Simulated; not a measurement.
# TaO3: from the listed structure to its properties

Aim: for TaO3, relax cell and atoms, compute bands, density of states and charges and compare with the cell as listed.

Method: DFT PBE, scalar-relativistic, plane waves, PAW.

### Step 1. The system as given

The structure is cubic, space group Pm-3m (No. 221). The conventional cell has a = 3.960 Å, b = 3.960 Å, c = 3.960 Å, α = 90.00°, β = 90.00°, γ = 90.00°. Ta (site symmetry m-3m) is surrounded by 6 O at 1.98 Å. Around O (site symmetry 4/mmm) lie 2 Ta at 1.98 Å.

Coordinates:

```cif
data_structure
_symmetry_space_group_name_H-M 'Pm-3m'
_symmetry_Int_Tables_number 221
_cell_length_a 3.9603
_cell_length_b 3.9603
_cell_length_c 3.9603
_cell_angle_alpha 90.000
_cell_angle_beta 90.000
_cell_angle_gamma 90.000
_cell_volume 62.12
loop_
_atom_site_label
_atom_site_type_symbol
_atom_site_symmetry_multiplicity
_atom_site_Wyckoff_symbol
_atom_site_fract_x
_atom_site_fract_y
_atom_site_fract_z
_atom_site_occupancy
Ta1 Ta 1 b 0.50000 0.50000 0.50000 1
O1 O 3 c 0.00000 0.50000 0.50000 1
```

The structure comes from the Materials Project (structure only).

### Step 2. Quick check of gap, pressure and forces

The input, input.yaml:

```yaml
crystal:
  lattice:
    - [3.96034437, 0.0, 0.0]
    - [0.0, 3.96034437, 0.0]
    - [0.0, 0.0, 3.96034437]
  atoms:
    - { symbol: Ta, position: [0.5, 0.5, 0.5] }
    - { symbol: O, position: [0.0, 0.5, 0.5], spin: 1.0 }
    - { symbol: O, position: [0.5, 0.5, 0.0], spin: 1.0 }
    - { symbol: O, position: [0.5, 0.0, 0.5], spin: 1.0 }
basis:
  ecutwfc: 420
kpoints:
  mp_grid: { grid: [4, 4, 4] }
hamiltonian:
  xc: pbe
scf:
  occupations: { method: gaussian, width: 0.1 }
  lower_state_search: "off"
output:
  forces: true
  stress: true
  eigenvalues: true
  populations: true
magnetization:
  spin_polarized: true
```

The run is started by

```bash
> dft run input.yaml --threads 1 --pin off --max-ram 2560MiB --backend cpu --events-out ev --progress --plain --runs-dir out
```

The program printed, cut to the lines that bear on the results:

```text
[...]
SCF converged after 14 iterations
Magnetization: 0.9962 μB (15.9981 up, 15.0019 down)
Absolute magnetization: 1.1967 μB (∫|ρ↑−ρ↓|, with the PAW one-centre terms)
Spin contamination: 0.0074 ħ² per cell (⟨S²⟩ above its minimum at these occupations)
Per-site moments (μB) at R_I (Å): [(-0.04297514050667, 0.8168210263125001), (0.32361791823164815, 0.8168210263125001), (0.3236179182316486, 0.8168210263125001), (0.3236179182316483, 0.8168210263125001)]
Free energy (F): -11636.097789 eV
[...]
E sigma→0 (E₀):  -11636.088576 eV
Entropy (-TS):   -0.018424 eV (-4.606 meV/atom)
Fermi energy:    4.115025 eV
[...]
--- Forces (eV/Å), atoms counted from 1 ---
[...]
--- Stress (GPa, compression-positive) ---
       -0.405913       0.000000      -0.000000
        0.000000      -0.405913       0.000000
       -0.000000       0.000000      -0.405913
  P = ⅓ Tr σ = -0.4059 GPa (-4.059 kbar)
--- Band table (eV; the first three rows and the last of 20) ---
  k-point 0 ↑: bands = ["-63.0726", "-29.5826", "-29.5826", "-29.5826", "-13.5700", "-12.9131", "-12.9131", "1.6517", "1.6517", "1.6517", "3.0340", "3.0340", "3.0340", "3.3318", "3.3318", "3.3318", "7.0573", "7.0573", "7.0573", "10.8221", "11.3836"]
[...]
--- Löwdin populations: 4 sites ---
  site symbol       q [e]    m [muB]
     0     Ta     11.2123    -0.1374
     1      O      6.5536     0.3800
     2      O      6.5536     0.3800
     3      O      6.5536     0.3800
  spilling = 0.004091 (of n_electrons = 31.000000)
```

Run time: 1.5 s. Hardware: 1 thread of Intel Xeon 6975P-C (Granite Rapids), shared host; peak memory 0.33 GiB.

Per atom:

| atom | moment in the atom's sphere (μB) | Löwdin electrons |
| --- | --- | --- |
| Ta1 | -0.04 | 11.21 |
| O2 | 0.32 | 6.55 |
| O3 | 0.32 | 6.55 |
| O4 | 0.32 | 6.55 |

Read-out: pressure -0.4 GPa, largest force 0.00 eV/Å, gap on this mesh none (metal). By this gap the next run takes a mesh of 10×10×10.

### Step 3. Full relaxation

The input, input.yaml:

```yaml
crystal:
  lattice:
    - [3.96034437, 0.0, 0.0]
    - [0.0, 3.96034437, 0.0]
    - [0.0, 0.0, 3.96034437]
  atoms:
    - { symbol: Ta, position: [0.5, 0.5, 0.5] }
    - { symbol: O, position: [0.0, 0.5, 0.5], spin: 0.36 }
    - { symbol: O, position: [0.5, 0.5, 0.0], spin: 0.36 }
    - { symbol: O, position: [0.5, 0.0, 0.5], spin: 0.36 }
basis:
  ecutwfc: 420
kpoints:
  mp_grid: { grid: [10, 10, 10] }
hamiltonian:
  xc: pbe
scf:
  occupations: { method: gaussian, width: 0.1 }
output:
  forces: true
  stress: true
  eigenvalues: true
  populations: true
  write_density: true
  write_potential: true
  elf: true
  volumetric_format: npy
magnetization:
  spin_polarized: true
relax:
  adjacent_minimum: "off"
  f_tol: 0.005
  max_steps: 80
  cell: { stress_tol: 0.05 }
```

The run is started by

```bash
> dft run input.yaml --threads 1 --pin off --max-ram 2560MiB --backend cpu --events-out ev --progress --plain --runs-dir out
```

The program printed:

```text
Warning: RAYON_NUM_THREADS=1 ignored (pool sized by the plan → 1); use --threads N
Engine: dft, x86_64-unknown-linux-gnu
Pseudopotentials: kind: paw
Pseudopotential: Ta, paw, valence charge 13, recommended cutoff 420 eV (normal), Ta.paw
Pseudopotential: O, paw, valence charge 6, recommended cutoff 420 eV (normal), O.paw
Functional definition: PBE
  parameter kappa = 0.804
  parameter beta = 0.06672455060314922
  exchange = pbe_x(kappa = kappa, mu = beta*pi^2/3)
  correlation = pbe_c(beta = beta)
Crystal: 4 atoms, lattice volume = 62.115 Å³
Basis set: ecut = 420 eV, 1213 PW (Γ), exchange–correlation on 54×54×54 points (8 copies of the dense FFT grid, shifted against one another)
Bands: 21, of which v1, the nominal top of the filled ones, is band 16 counted from 1 (15 counted from 0)
Symmetry: 48 space group operations
Space group: Pm-3m (ITA 221), of the structure as read, at distance tolerance 4.0e-5 Å
Magnetic group: BNS 221.92 (UNI 1594), of the structure as read, at distance tolerance 4.0e-5 Å
k-points: 56 of 1000
Non-local potential: Ta, projectors of the file, l = 0: 3, l = 1: 2, l = 2: 2, l = 3: 1
Non-local potential: O, projectors of the file, l = 0: 2, l = 1: 2, l = 2: 1
PAW form: soft (Blöchl's): semilocal exchange-correlation on the pseudo side does not see the compensation charge
PAW one-centre angular grid: Ta, 590 points (default); XC on 64 Gauss nodes
PAW one-centre angular grid: O, 110 points (default); XC on 64 Gauss nodes
Initial density: superposition of atomic densities (chi_scale 0.1, normalization cell, long waves kept (reshape's long-wave potential 0.00 eV rms))
Starting moments: Σ|m| = 1.08 μB on 3 of 4 sites
Initial wavefunctions: pseudopotential atomic-orbital guess
Functional: x = pbe(κ = 0.804, μ = 0.2195149727645171), c = pbe(β = 0.06672455060314922)
SCF iter   1: F=—  HF=-11631.534672 eV  |F-HF|=—  |Δ(HF+E_count)|=         —  Δρ=3.65e-2 (↑2.67e-2 ↓3.65e-2)  dr2=2.43e0  dr2_m=4.11e-2  M=0.692 μB ∫|m|=0.901 μB  β_m=0.30  ethr=3.10e-3  ⟨swp⟩=5.6  Hψ=11270  notcnv=0
Mixer restart at iter 1: flushing history
preconditioner: auto → Kerker (q_TF=auto, 2.430 Å⁻¹)  [metal: Δε(μ)=0.030 eV  Ē_g=11.657 eV  σ=0.100 eV  W_gap=0.17  n_scr=18 (ndim 8)  ℏωp=22.6 eV  f_vac=0.131  D(μ)=2.54/eV (n_scr^D=18)]
spin=Collinear: Kerker preconditioning applied to the charge; magnetization (m = ρ↑ − ρ↓) channel mixes plain (no charge-response kernel on spin).
SCF iter   2: F=—  HF=-11632.661659 eV  |F-HF|=—  |Δ(HF+E_count)|=    1.13e0  Δρ=2.49e-2 (↑1.66e-2 ↓2.49e-2)  dr2=9.66e-1  dr2_m=2.15e-2  M=0.708 μB ∫|m|=0.897 μB  β_m=0.50  ethr=3.10e-3  ⟨swp⟩=2.0  Hψ=3657  notcnv=0  defer=48
SCF iter   3: F=—  HF=-11635.596139 eV  |F-HF|=—  |Δ(HF+E_count)|=    2.93e0  Δρ=1.09e-2 (↑1.02e-2 ↓1.09e-2)  dr2=2.88e-1  dr2_m=2.96e-3  M=0.750 μB ∫|m|=0.913 μB  β_m=0.75  ethr=3.10e-3  ⟨swp⟩=3.0  Hψ=4089  notcnv=0  defer=121
SCF iter   4: F=—  HF=-11636.130513 eV  |F-HF|=—  |Δ(HF+E_count)|=         —  Δρ=6.50e-3 (↑6.50e-3 ↓4.19e-3)  dr2=4.21e-2  dr2_m=1.02e-2  M=0.916 μB ∫|m|=1.084 μB  β_m=0.75  ethr=9.29e-4  ⟨swp⟩=2.4  Hψ=4417  notcnv=0  defer=123
Mixer restart at iter 4: flushing history
SCF iter   5: F=—  HF=-11636.137259 eV  |F-HF|=—  |Δ(HF+E_count)|=   6.75e-3  Δρ=3.59e-3 (↑3.38e-3 ↓3.59e-3)  dr2=1.40e-2  dr2_m=4.49e-3  M=0.966 μB ∫|m|=1.153 μB  β_m=0.88  ethr=1.36e-4  ⟨swp⟩=2.0  Hψ=3323  notcnv=0  defer=123
SCF iter   6: F=—  HF=-11636.146487 eV  |F-HF|=—  |Δ(HF+E_count)|=   9.23e-3  Δρ=1.11e-3 (↑1.11e-3 ↓1.00e-3)  dr2=4.52e-3  dr2_m=1.43e-5  M=0.985 μB ∫|m|=1.193 μB  β_m=0.85  ethr=4.53e-5  ⟨swp⟩=2.1  Hψ=3388  notcnv=0  defer=123
SCF iter   7: F=—  HF=-11636.149065 eV  |F-HF|=—  |Δ(HF+E_count)|=   2.58e-3  Δρ=5.80e-4 (↑5.80e-4 ↓5.53e-4)  dr2=1.21e-3  dr2_m=8.77e-5  M=0.986 μB ∫|m|=1.199 μB  β_m=0.93  ethr=1.46e-5  ⟨swp⟩=2.1  Hψ=3516  notcnv=0  defer=123
SCF iter   8: F=—  HF=-11636.151007 eV  |F-HF|=—  |Δ(HF+E_count)|=   1.94e-3  Δρ=3.76e-4 (↑3.76e-4 ↓1.48e-4)  dr2=1.85e-4  dr2_m=2.34e-5  M=0.983 μB ∫|m|=1.192 μB  β_m=0.90  ethr=3.92e-6  ⟨swp⟩=2.0  Hψ=3395  notcnv=0  defer=123
SCF iter   9: F=—  HF=-11636.151194 eV  |F-HF|=—  |Δ(HF+E_count)|=   1.87e-4  Δρ=8.20e-5 (↑8.20e-5 ↓6.58e-5)  dr2=1.90e-6  dr2_m=2.70e-6  M=0.984 μB ∫|m|=1.194 μB  β_m=0.95  ethr=5.97e-7  ⟨swp⟩=2.0  Hψ=3598  notcnv=0  defer=122
SCF iter  10: F=—  HF=-11636.149574 eV  |F-HF|=—  |Δ(HF+E_count)|=   1.62e-3  Δρ=2.52e-5 (↑2.52e-5 ↓2.29e-5)  dr2=4.44e-7  dr2_m=1.37e-8  M=0.983 μB ∫|m|=1.193 μB  β_m=0.98  ethr=6.14e-9  ⟨swp⟩=3.2  Hψ=4799  notcnv=0  defer=122
SCF iter  11: F=—  HF=-11636.149575 eV  |F-HF|=—  |Δ(HF+E_count)|=   4.50e-7  Δρ=1.02e-5 (↑1.02e-5 ↓8.99e-6)  dr2=1.81e-8  dr2_m=4.89e-8  M=0.983 μB ∫|m|=1.193 μB  β_m=0.99  ethr=1.43e-9  ⟨swp⟩=2.2  Hψ=3622  notcnv=0  defer=122
SCF iter  12: F=—  HF=-11636.149575 eV  |F-HF|=—  |Δ(HF+E_count)|=   2.47e-9  Δρ=3.91e-6 (↑3.91e-6 ↓2.41e-6)  dr2=4.35e-9  dr2_m=5.29e-9  M=0.983 μB ∫|m|=1.193 μB  β_m=0.99  ethr=5.85e-11  ⟨swp⟩=2.1  Hψ=3537  notcnv=0  defer=122
SCF iter  13: F=-11636.149575 eV  HF=-11636.149575 eV  |F-HF|=1.35e-10  |Δ(HF+E_count)|=  1.96e-10  Δρ=4.28e-7 (↑3.84e-7 ↓4.28e-7)  dr2=1.09e-10  dr2_m=1.55e-11  M=0.983 μB ∫|m|=1.193 μB  ethr=1.40e-11  ⟨swp⟩=10.5  Hψ=14012  notcnv=0
SCF 1 converged in 13 iterations: F = -11636.149575 eV  dr2 = 1.09e-10
relax step   1: F+E_penalty+E_count = -11636.14957477 eV  Δ(F+E_penalty+E_count) = +0.000e0 eV  max|allowed force component| = 2.491e-29 eV/Å  Δτ_max = 0.0000 Å  P = -0.593 GPa  Ω = 62.115 Å³  (13 SCF iters, dr2 threshold 1.00e-7 eV, accepted)
[... 13 lines left out ...]
relax step   2: F+E_penalty+E_count = -11636.15072156 eV  Δ(F+E_penalty+E_count) = -1.147e-3 eV  max|allowed force component| = 6.837e-30 eV/Å  Δτ_max = 0.0000 Å  P = +0.088 GPa  Ω = 61.894 Å³  energy of the carried Pulay correction = +7.970e-4 eV  (6 SCF iters, dr2 threshold 4.00e-7 eV, accepted)
[... 8 lines left out ...]
relax step   3: F+E_penalty+E_count = -11636.15062645 eV  Δ(F+E_penalty+E_count) = +9.511e-5 eV  max|allowed force component| = 4.076e-30 eV/Å  Δτ_max = 0.0000 Å  P = -0.000 GPa  Ω = 61.923 Å³  energy of the carried Pulay correction = +6.940e-4 eV  (5 SCF iters, dr2 threshold 1.94e-8 eV, accepted)
[... 11 lines left out ...]
relax step   4: F+E_penalty+E_count = -11636.14988659 eV  Δ(F+E_penalty+E_count) = +7.399e-4 eV  max|allowed force component| = 6.640e-30 eV/Å  Δτ_max = 0.0000 Å  P = -0.021 GPa  Ω = 61.923 Å³  stress off target by 2.08e-2 GPa  SCF on the basis re-selected at this cell (its energy is not comparable with the rows above)  (7 SCF iters)
basis re-selected at this cell: Δ(F+E_penalty+E_count) = +7.399e-4 eV, ΔP = -0.020 GPa vs the last step (what re-selecting the basis moved, of the pressure what is left beyond the Pulay correction that the steps carried, after the strain that the cell walked since its last selection, with what the two solves' SCF thresholds leave and, on support functions, any second-order correction that the steps lacked; it is no measure of the basis error at this ecutwfc). This SCF's stress stands 2.08e-2 GPa from its target on what of the cell is left free (relax.cell.stress_tol is 5.00e-2 GPa) and its largest allowed force component is 6.64e-30 eV/Å (relax.f_tol is 5.00e-3 eV/Å): within both
SCF converged after 7 iterations
Magnetization: 0.9816 μB (15.9908 up, 15.0092 down)
Absolute magnetization: 1.1894 μB (∫|ρ↑−ρ↓|, with the PAW one-centre terms)
Spin contamination: 0.0076 ħ² per cell (⟨S²⟩ above its minimum at these occupations)
Per-site moments (μB) at R_I (Å): [(-0.043728691411650145, 0.8159764481269165), (0.3210767397418275, 0.8159764481269165), (0.321076739741828, 0.8159764481269165), (0.3210767397418278, 0.8159764481269165)]
Free energy (F): -11636.149887 eV
Harris-Foulkes:  -11636.149887 eV  (|F-HF|=0.00e0)
Internal energy: -11636.136882 eV  (E = F + TS)
E sigma→0 (E₀):  -11636.143384 eV
Entropy (-TS):   -0.013005 eV (-3.251 meV/atom)
Fermi energy:    4.044279 eV
--- Per-component energies (eV) ---
  E_band       = -347.879428
  E_kinetic    = 881.355235
  E_local      = -2570.624787  (includes V_loc(G=0)·N_el)
  E_nonlocal   = 158.675847
  E_hartree    = 941.440184
  E_xc         = -435.732210
  E_vxc        = -480.805626  (∫ρ·V_xc dr)
  E_paw        = -8870.284363  (= ΣΔE_a)
  E_vpaw       = -219.367700  (= ΣTr[D̂ρ^β])
  E_aug_tail   = 0.007232  (compensation charges beyond the density's cutoff)
  E_ewald      = -1740.974019
  E_smearing   = -0.013005  (= −TS)
  E_closure    = -0.000000  (closes the sum)
  Σ components = -11636.149887   (vs F -11636.149887, Δ=0.00e0)
--- Forces (eV/Å), atoms counted from 1 ---
  atom   1  Ta     0.00000000     0.00000000     0.00000000
  atom   2  O     -0.00000000    -0.00000000     0.00000000
  atom   3  O     -0.00000000     0.00000000     0.00000000
  atom   4  O     -0.00000000     0.00000000     0.00000000
  max |Σ_I F_I| component: 1.13e-29 eV/Å
--- Stress (GPa, compression-positive) ---
       -0.020805      -0.000000       0.000000
       -0.000000      -0.020805       0.000000
       -0.000000       0.000000      -0.020805
  P = ⅓ Tr σ = -0.0208 GPa (-0.208 kbar)
--- Band table (eV; the first three rows and the last of 112) ---
  k-point 0 ↑: bands = ["-63.0015", "-29.5183", "-29.5183", "-29.5183", "-13.5545", "-12.8967", "-12.8967", "1.6789", "1.6789", "1.6789", "3.0564", "3.0564", "3.0564", "3.3587", "3.3587", "3.3587", "7.1111", "7.1111", "7.1111", "10.8631", "11.4649"]
  k-point 1 ↑: bands = ["-63.0014", "-29.5282", "-29.5179", "-29.5179", "-13.5120", "-12.8953", "-12.8371", "1.4811", "1.6763", "1.6763", "2.9414", "2.9414", "3.0348", "3.0515", "3.3179", "3.3179", "7.1171", "7.3777", "7.3777", "11.0140", "11.4676"]
  k-point 2 ↑: bands = ["-63.0013", "-29.5541", "-29.5170", "-29.5170", "-13.4275", "-12.8915", "-12.6424", "0.8051", "1.6657", "1.6657", "2.5569", "2.6356", "2.6356", "2.9787", "3.2873", "3.2873", "7.1329", "8.0218", "8.0218", "11.4004", "11.4747"]
  k-point 55 ↓: bands = ["-63.0444", "-29.6671", "-29.6671", "-29.6671", "-11.3063", "-11.3063", "-11.3063", "-1.1127", "-1.1127", "-1.0169", "0.3507", "0.3507", "0.3507", "4.7364", "4.7364", "4.7364", "11.2149", "11.2149", "11.2149", "13.6946", "17.4432"]
--- Relaxed structure (3 steps of the walk, 3 accepted, 1 SCFs on fresh bases) ---
  F+E_penalty+E_count = -11636.14988659 eV   max|allowed force component| = 6.640e-30 eV/Å   (the final SCF, on the basis selected at the relaxed cell)
  cell:  # Å, volume = 61.9229 Å³
    - [3.9562494454638375, 2.407412430484045e-35, 0.0]
    - [8.024708101613482e-36, 3.9562494454638375, 0.0]
    - [0.0, 0.0, 3.9562494454638375]
  atoms:
    - { symbol: Ta, position: [0.5, 0.5, 0.5] }
    - { symbol: O, position: [-1.335672883918249e-38, 0.5, 0.5] }
    - { symbol: O, position: [0.5, 0.5, -1.1130607363321913e-39] }
    - { symbol: O, position: [0.5, -2.9681619619016846e-39, 0.5] }
--- Löwdin populations: 4 sites ---
  site symbol       q [e]    m [muB]
     0     Ta     11.2155    -0.1390
     1      O      6.5524     0.3758
     2      O      6.5524     0.3758
     3      O      6.5524     0.3758
  spilling = 0.004108 (of n_electrons = 31.000000)
```

Run time: 20 s. Hardware: 1 thread of Intel Xeon 6975P-C (Granite Rapids), shared host; peak memory 0.47 GiB.

Relaxation path:

```csv
step,E - E(step 1) (eV/cell),largest force component (eV/Å),pressure (GPa),volume (Å³)
1,0.0000,0.0000,-0.59,62.12
2,-0.0011,0.0000,0.09,61.89
3,-0.0011,0.0000,0.00,61.92
4,-0.0003,0.0000,-0.02,61.92
```

Step 1 is the start. Step 4 repeats the geometry before it on a plane-wave basis chosen anew for that cell, so its energy need not be comparable with the rows above.

|  | before | after | change |
| --- | --- | --- | --- |
| a (Å) | 3.960 | 3.956 | -0.1 % |
| b (Å) | 3.960 | 3.956 | -0.1 % |
| c (Å) | 3.960 | 3.956 | -0.1 % |
| volume (Å³/atom) | 15.53 | 15.48 | -0.3 % |
| shortest distance (Å) | 1.980 | 1.978 | -0.1 % |
| space group (0.01 Å) | Pm-3m | Pm-3m | same |

Forces and stress were held to the start's 48 operations: a distortion of lower symmetry was not tested.

Site by site:

| atom | moment in the atom's sphere (μB) | Löwdin electrons |
| --- | --- | --- |
| Ta1 | -0.04 | 11.22 |
| O2 | 0.32 | 6.55 |
| O3 | 0.32 | 6.55 |
| O4 | 0.32 | 6.55 |

Density in a lattice plane of the grid's cell (edges 3.96 and 3.96 Å, at 0.500 of the third edge), which holds Ta and O.

Values in e/Å³, 12 rows by 12 columns:
```
0.02 0.03 0.07 0.23 1.03 3.48 5.53 3.48 1.03 0.23 0.07 0.03
0.07 0.07 0.08 0.17 0.51 1.25 1.88 1.25 0.51 0.17 0.08 0.07
0.27 0.23 0.17 0.17 0.32 0.65 0.90 0.65 0.32 0.17 0.17 0.23
1.48 1.03 0.51 0.32 0.85 2.15 2.93 2.15 0.85 0.32 0.51 1.03
5.18 3.48 1.25 0.65 2.15 4.13 4.35 4.13 2.15 0.65 1.25 3.48
7.68 5.53 1.88 0.90 2.93 4.35 3.04 4.35 2.93 0.90 1.88 5.53
5.18 3.48 1.25 0.65 2.15 4.13 4.35 4.13 2.15 0.65 1.25 3.48
1.48 1.03 0.51 0.32 0.85 2.15 2.93 2.15 0.85 0.32 0.51 1.03
0.27 0.23 0.17 0.17 0.32 0.65 0.90 0.65 0.32 0.17 0.17 0.23
0.07 0.07 0.08 0.17 0.51 1.25 1.88 1.25 0.51 0.17 0.08 0.07
0.02 0.03 0.07 0.23 1.03 3.48 5.53 3.48 1.03 0.23 0.07 0.03
0.01 0.02 0.07 0.27 1.48 5.18 7.68 5.18 1.48 0.27 0.07 0.02
```
Columns run along the first of these edges and rows up along the second, over one cell in 12 and 12 even steps from the bottom left corner. Atoms in the plane (fractional): Ta at (0.50, 0.50), O at (1.00, 0.50), O at (0.50, 1.00).

ELF in the same plane.

Values, 12 rows by 12 columns:
```
0.02 0.02 0.11 0.50 0.78 0.78 0.66 0.78 0.78 0.50 0.11 0.02
0.18 0.11 0.07 0.22 0.57 0.72 0.75 0.72 0.57 0.22 0.07 0.11
0.60 0.50 0.22 0.08 0.12 0.18 0.21 0.18 0.12 0.08 0.22 0.50
0.79 0.78 0.57 0.12 0.31 0.60 0.66 0.60 0.31 0.12 0.57 0.78
0.62 0.78 0.72 0.18 0.60 0.66 0.42 0.66 0.60 0.18 0.72 0.78
0.22 0.66 0.75 0.21 0.66 0.42 0.00 0.42 0.66 0.21 0.75 0.66
0.62 0.78 0.72 0.18 0.60 0.66 0.42 0.66 0.60 0.18 0.72 0.78
0.79 0.78 0.57 0.12 0.31 0.60 0.66 0.60 0.31 0.12 0.57 0.78
0.60 0.50 0.22 0.08 0.12 0.18 0.21 0.18 0.12 0.08 0.22 0.50
0.18 0.11 0.07 0.22 0.57 0.72 0.75 0.72 0.57 0.22 0.07 0.11
0.02 0.02 0.11 0.50 0.78 0.78 0.66 0.78 0.78 0.50 0.11 0.02
0.00 0.02 0.18 0.60 0.79 0.62 0.22 0.62 0.79 0.60 0.18 0.02
```
Columns run along the first of these edges and rows up along the second, over one cell in 12 and 12 even steps from the bottom left corner. Atoms in the plane (fractional): Ta at (0.50, 0.50), O at (1.00, 0.50), O at (0.50, 1.00).

Both are smooth fields of the valence electrons: close to the nuclei they are not physical.

Spin density (up less down) in a lattice plane of the grid's cell (edges 3.96 and 3.96 Å, at 0.500 of the third edge), which holds Ta and O.

Ten even steps from ' ' (-0.02 e/Å³) to '@' (0.58 e/Å³):
```
              ..::--++++--++++--::..            
                ........  ........              
                                                
                                                
                                                
....                                          ..
--::..                                      ..::
##++--..                                  ..--++
@@**--..                                  ..--**
%%==..                                      ..==
@@**--..                                  ..--**
##++--..                                  ..--++
--::..                                      ..::
....                                          ..
                                                
                                                
                                                
                ........  ........              
              ..::--++++--++++--::..            
              ..::++%%@@%%@@%%++::..            
```
Columns run along the first of these edges and rows up along the second, over one cell in 24 and 20 even steps from the bottom left corner. Atoms in the plane (fractional): Ta at (0.50, 0.50), O at (1.00, 0.50), O at (0.50, 1.00).

Maxima of ELF outside the ion cores: 0.85 in the shell around O, 0.6 Å from O.

(Part 1 of 3 ends here.)
